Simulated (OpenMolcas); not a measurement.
# Pr³⁺ among point charges: CASSCF and CASPT2 levels and susceptibility, part 2 of 2

Aim: the splitting of the states of Pr³⁺ in the field of 8 point charges, its lowest levels with spin-orbit coupling and its magnetic susceptibility.

OpenMolcas 26.06; ANO-RCC-VDZP, DKH2, active space 2 electrons in 7 orbitals (4f), orbitals: highest spin of each parity. Surroundings: 8 point charges of -1 e arranged as a hexagonal bipyramid (D6h), 2.44 Å from the ion, with the axial distance 2.098 Å. The steps go on from the part before.

## Step 6: CASPT2: IPEA 0.25, imaginary shift 0.1 (closed shells correlated: 5s 5p)

Contents of a.inp:

```
>>> COPY JOB001 $Project.JobIph
&CASPT2
Multistate=21 1 2 3 4 5 6 7 8 9 10 11 12 13 14 15 16 17 18 19 20 21
NoMult
Frozen=14 9
IPEA=0.25
Imaginary=0.1
MaxIter=60
WThr=0.0 0.3 0.05
PrWF=0.5
NoMix
>>> COPY JOB002 $Project.JobIph
&CASPT2
Multistate=27 1 2 3 4 5 6 7 8 9 10 11 12 13 14 15 16 17 18 19 20 21 22
23 24 25 26 27
NoMult
Frozen=14 9
IPEA=0.25
Imaginary=0.1
MaxIter=60
WThr=0.0 0.3 0.05
PrWF=0.5
NoMix
```

Output:

```text
Orbital specifications:
      -----------------------

      Symmetry species                           1   2
                                                ag  au
      Frozen orbitals                           14   9
      Inactive orbitals                          1   3
      Active orbitals                            0   7
      Secondary orbitals                        21  13
      Deleted orbitals                           0   0
      Number of basis functions                 36  32
Type of calculation                        SS-CASPT2
      Fock operator                              state-specific
      IPEA shift                                 0.25
      Real shift                                 0.00
      Imaginary shift                            0.10
      The input orbitals will be transformed to quasi-canonical
Reference energy:       -9233.9053014541
      E2 (Non-variational):      -0.2020969158
      Shift correction:          -0.0002058003
      E2 (Variational):          -0.2023027161
      Total energy:           -9234.1076041703
      Residual norm:              0.0000002837
      Reference weight:           0.94210
      Contributions to the CASPT2 correlation energy
      Active & Virtual Only:         -0.0034849627
      One Inactive Excited:          -0.0521317855
      Two Inactive Excited:          -0.1464801675
Reference energy:       -9233.9053014541
      E2 (Non-variational):      -0.2020496465
      Shift correction:          -0.0002053544
      E2 (Variational):          -0.2022550010
      Total energy:           -9234.1075564551
      Residual norm:              0.0000002932
      Reference weight:           0.94215
      Contributions to the CASPT2 correlation energy
      Active & Virtual Only:         -0.0034849148
      One Inactive Excited:          -0.0520842963
      Two Inactive Excited:          -0.1464804355
::    CASPT2 Root  1     Total energy:  -9234.10760417
::    CASPT2 Root  2     Total energy:  -9234.10755646
::    CASPT2 Root  3     Total energy:  -9234.10706875
::    CASPT2 Root  4     Total energy:  -9234.10686021
::    CASPT2 Root  5     Total energy:  -9234.10665136
::    CASPT2 Root  6     Total energy:  -9234.10553450
::    CASPT2 Root  7     Total energy:  -9234.10550558
::    CASPT2 Root  8     Total energy:  -9234.10479359
::    CASPT2 Root  9     Total energy:  -9234.10479699
::    CASPT2 Root 10     Total energy:  -9234.10491697
::    CASPT2 Root 11     Total energy:  -9234.10442886
::    CASPT2 Root 12     Total energy:  -9234.08390348
::    CASPT2 Root 13     Total energy:  -9234.08335855
::    CASPT2 Root 14     Total energy:  -9234.08308295
::    CASPT2 Root 15     Total energy:  -9234.08306037
::    CASPT2 Root 16     Total energy:  -9234.08293759
::    CASPT2 Root 17     Total energy:  -9234.08365483
::    CASPT2 Root 18     Total energy:  -9234.08364470
::    CASPT2 Root 19     Total energy:  -9233.99609869
::    CASPT2 Root 20     Total energy:  -9233.99695598
::    CASPT2 Root 21     Total energy:  -9233.99699797
Orbital specifications:
      -----------------------

      Symmetry species                           1   2
                                                ag  au
      Frozen orbitals                           14   9
      Inactive orbitals                          1   3
      Active orbitals                            0   7
      Secondary orbitals                        21  13
      Deleted orbitals                           0   0
      Number of basis functions                 36  32
Type of calculation                        SS-CASPT2
      Fock operator                              state-specific
      IPEA shift                                 0.25
      Real shift                                 0.00
      Imaginary shift                            0.10
      The input orbitals will be transformed to quasi-canonical
Reference energy:       -9233.8740046383
      E2 (Non-variational):      -0.2055056388
      Shift correction:          -0.0008706993
      E2 (Variational):          -0.2063763381
      Total energy:           -9234.0803809764
      Residual norm:              0.0000000597
      Reference weight:           0.93714
      Contributions to the CASPT2 correlation energy
      Active & Virtual Only:         -0.0068959138
      One Inactive Excited:          -0.0520507228
      Two Inactive Excited:          -0.1465590023
Reference energy:       -9233.8740046383
      E2 (Non-variational):      -0.2054522607
      Shift correction:          -0.0008716775
      E2 (Variational):          -0.2063239382
      Total energy:           -9234.0803285765
      Residual norm:              0.0000004693
      Reference weight:           0.93718
      Contributions to the CASPT2 correlation energy
      Active & Virtual Only:         -0.0068964123
      One Inactive Excited:          -0.0520117087
      Two Inactive Excited:          -0.1465441398
::    CASPT2 Root  1     Total energy:  -9234.08038098
::    CASPT2 Root  2     Total energy:  -9234.08032858
::    CASPT2 Root  3     Total energy:  -9234.07797583
::    CASPT2 Root  4     Total energy:  -9234.07887802
::    CASPT2 Root  5     Total energy:  -9234.07887875
::    CASPT2 Root  6     Total energy:  -9234.07473907
::    CASPT2 Root  7     Total energy:  -9234.07474552
::    CASPT2 Root  8     Total energy:  -9234.07370168
::    CASPT2 Root  9     Total energy:  -9234.07293108
::    CASPT2 Root 10     Total energy:  -9234.02637926
::    CASPT2 Root 11     Total energy:  -9234.02636304
::    CASPT2 Root 12     Total energy:  -9234.02275307
::    CASPT2 Root 13     Total energy:  -9234.02254386
::    CASPT2 Root 14     Total energy:  -9234.02197769
::    CASPT2 Root 15     Total energy:  -9234.00180429
::    CASPT2 Root 16     Total energy:  -9234.00174095
::    CASPT2 Root 17     Total energy:  -9234.00040442
::    CASPT2 Root 18     Total energy:  -9234.00039946
::    CASPT2 Root 19     Total energy:  -9234.00056298
::    CASPT2 Root 20     Total energy:  -9234.00033913
::    CASPT2 Root 21     Total energy:  -9233.99803116
::    CASPT2 Root 22     Total energy:  -9233.99800956
::    CASPT2 Root 23     Total energy:  -9233.99311069
::    CASPT2 Root 24     Total energy:  -9233.99352196
::    CASPT2 Root 25     Total energy:  -9233.99463465
::    CASPT2 Root 26     Total energy:  -9233.99461485
::    CASPT2 Root 27     Total energy:  -9233.99460392
```

Time for this run: 11 s (1 thread of Arm Neoverse V1, shared host).

SS-CASPT2: lowest energy less the reference's lowest, -0.2023 hartree; reference weights 0.928 to 0.942.

States without spin-orbit coupling:

```
  state  degeneracy  E (cm-1)  free-ion L (%)
triplet           2         0         H (100)
triplet           1       112         H (100)
triplet           2       181         H (100)
triplet           2       452         H (100)
triplet           1       585         H (100)
triplet           2       611         H (100)
triplet           1       692          H (99)
triplet           1      5196         F (100)
triplet           2      5252         F (100)
triplet           1      5316         F (100)
triplet           2      5379         F (100)
triplet           1      5408          F (99)
singlet           2      5975         G (100)
singlet           2      6299         G (100)
singlet           1      6497         G (100)
singlet           2      7207         G (100)
singlet           1      7436         G (100)
singlet           1      7605         G (100)
singlet           2     17823         D (100)
singlet           2     18640         D (100)
singlet           1     18788          D (99)
singlet           2     23222         I (100)
singlet           1     23488         I (100)
singlet           2     23523         I (100)
```

With spin-orbit coupling:

```tsv
E (cm-1)	Degeneracy	2S+1	J	abs mJ (%)	g
0	2	3	4.01	4 (100)	0.00 0.00 6.30
72	1	3	4.00	0 (100)	
190	2	3	4.00	1 (100)	0.00 0.00 1.78
450	2	3	4.00	2 (100)	0.00 0.00 3.36
490	1	3	4.00	3 (100)	
560	1	3	4.00	3 (100)	
2300	2	3	5.01	5 (100)	0.00 0.00 10.18
2390	1	3	5.00	0 (100)	
2500	2	3	5.00	1 (100)	0.00 0.00 1.98
2600	2	3	4.99	2 (99)	0.00 0.00 4.03
2730	2	3	4.99	4 (99)	0.00 0.00 8.22
2730	1	3	5.00	3 (100)	
2800	1	3	5.00	3 (100)	
4610	1	3	6.00	6 (98)	
4620	1	3	6.00	6 (100)	
4750	1	3	5.99	0 (98)	
4810	2	3	5.99	1 (99)	0.00 0.00 2.04
4970	2	3	5.98	2 (97)	0.00 0.00 4.07
5110	1	3	5.99	3 (100)	
5110	2	3	5.99	5 (99)	0.00 0.00 11.59
5200	1	3	5.98	3 (100)	
5220	2	3	5.98	4 (97)	0.00 0.00 8.96
6000	2	3	2.02	1 (100)	0.00 0.00 1.33
6030	1	3	2.01	0 (100)
```

Powder χT (cm³ K/mol): 1.24 at 2 K, 1.25 at 5 K, 1.25 at 10 K, 1.26 at 20 K, 1.27 at 50 K, 1.33 at 100 K, 1.40 at 150 K, 1.46 at 200 K, 1.50 at 250 K, 1.53 at 300 K.

## Step 7: The methods side by side

A. CASSCF
B. SS-CASPT2, IPEA 0.25, imaginary shift 0.1 (closed shells correlated: 5s 5p)

```
method  ground state  first state of that spin (cm-1)  first gap with spin-orbit (cm-1)  χT at 300 K
     A       triplet                     triplet 51.2                              37.9         1.56
     B       triplet                    triplet 112.3                              72.1         1.53
```

## Step 8: Results

What follows sums up all 2 parts.

| quantity | value |
| --- | --- |
| method | SS-CASPT2, IPEA 0.25, imaginary shift 0.1 (closed shells correlated: 5s 5p) |
| spin-free ground state | triplet, 2-fold in its orbital part |
| first state of the same spin within the active space | triplet at 112 cm⁻¹ |
| lowest level | 2-fold, g = 0.00, 0.00, 6.30 |
| next level | 72.1 cm⁻¹ |
| χT at 300 K | 1.53 cm³ K/mol |
| effective moment at 300 K | 3.50 μB |

Cost by method:

```
                                              method  time of its own steps  time with the reference
                                           A. CASSCF                  9.2 s                    9.2 s
B. SS-CASPT2, IPEA 0.25, imaginary shift 0.1, +5s 5p                   11 s                     20 s
```

Times are of one thread on a shared host.

In words: The spin-free ground state (triplet) comes to 100 % from free-ion H terms and keeps the highest spin of the shell. The singlets rest on orbitals optimised for another spin in at least one step, which raises them against the optimised states. Not all states of the active space went into the spin-orbit step. CASPT2 does not keep the components of a term degenerate, and the means are used. Point charges carry no covalency, so the field is a model and not that of real ligands.
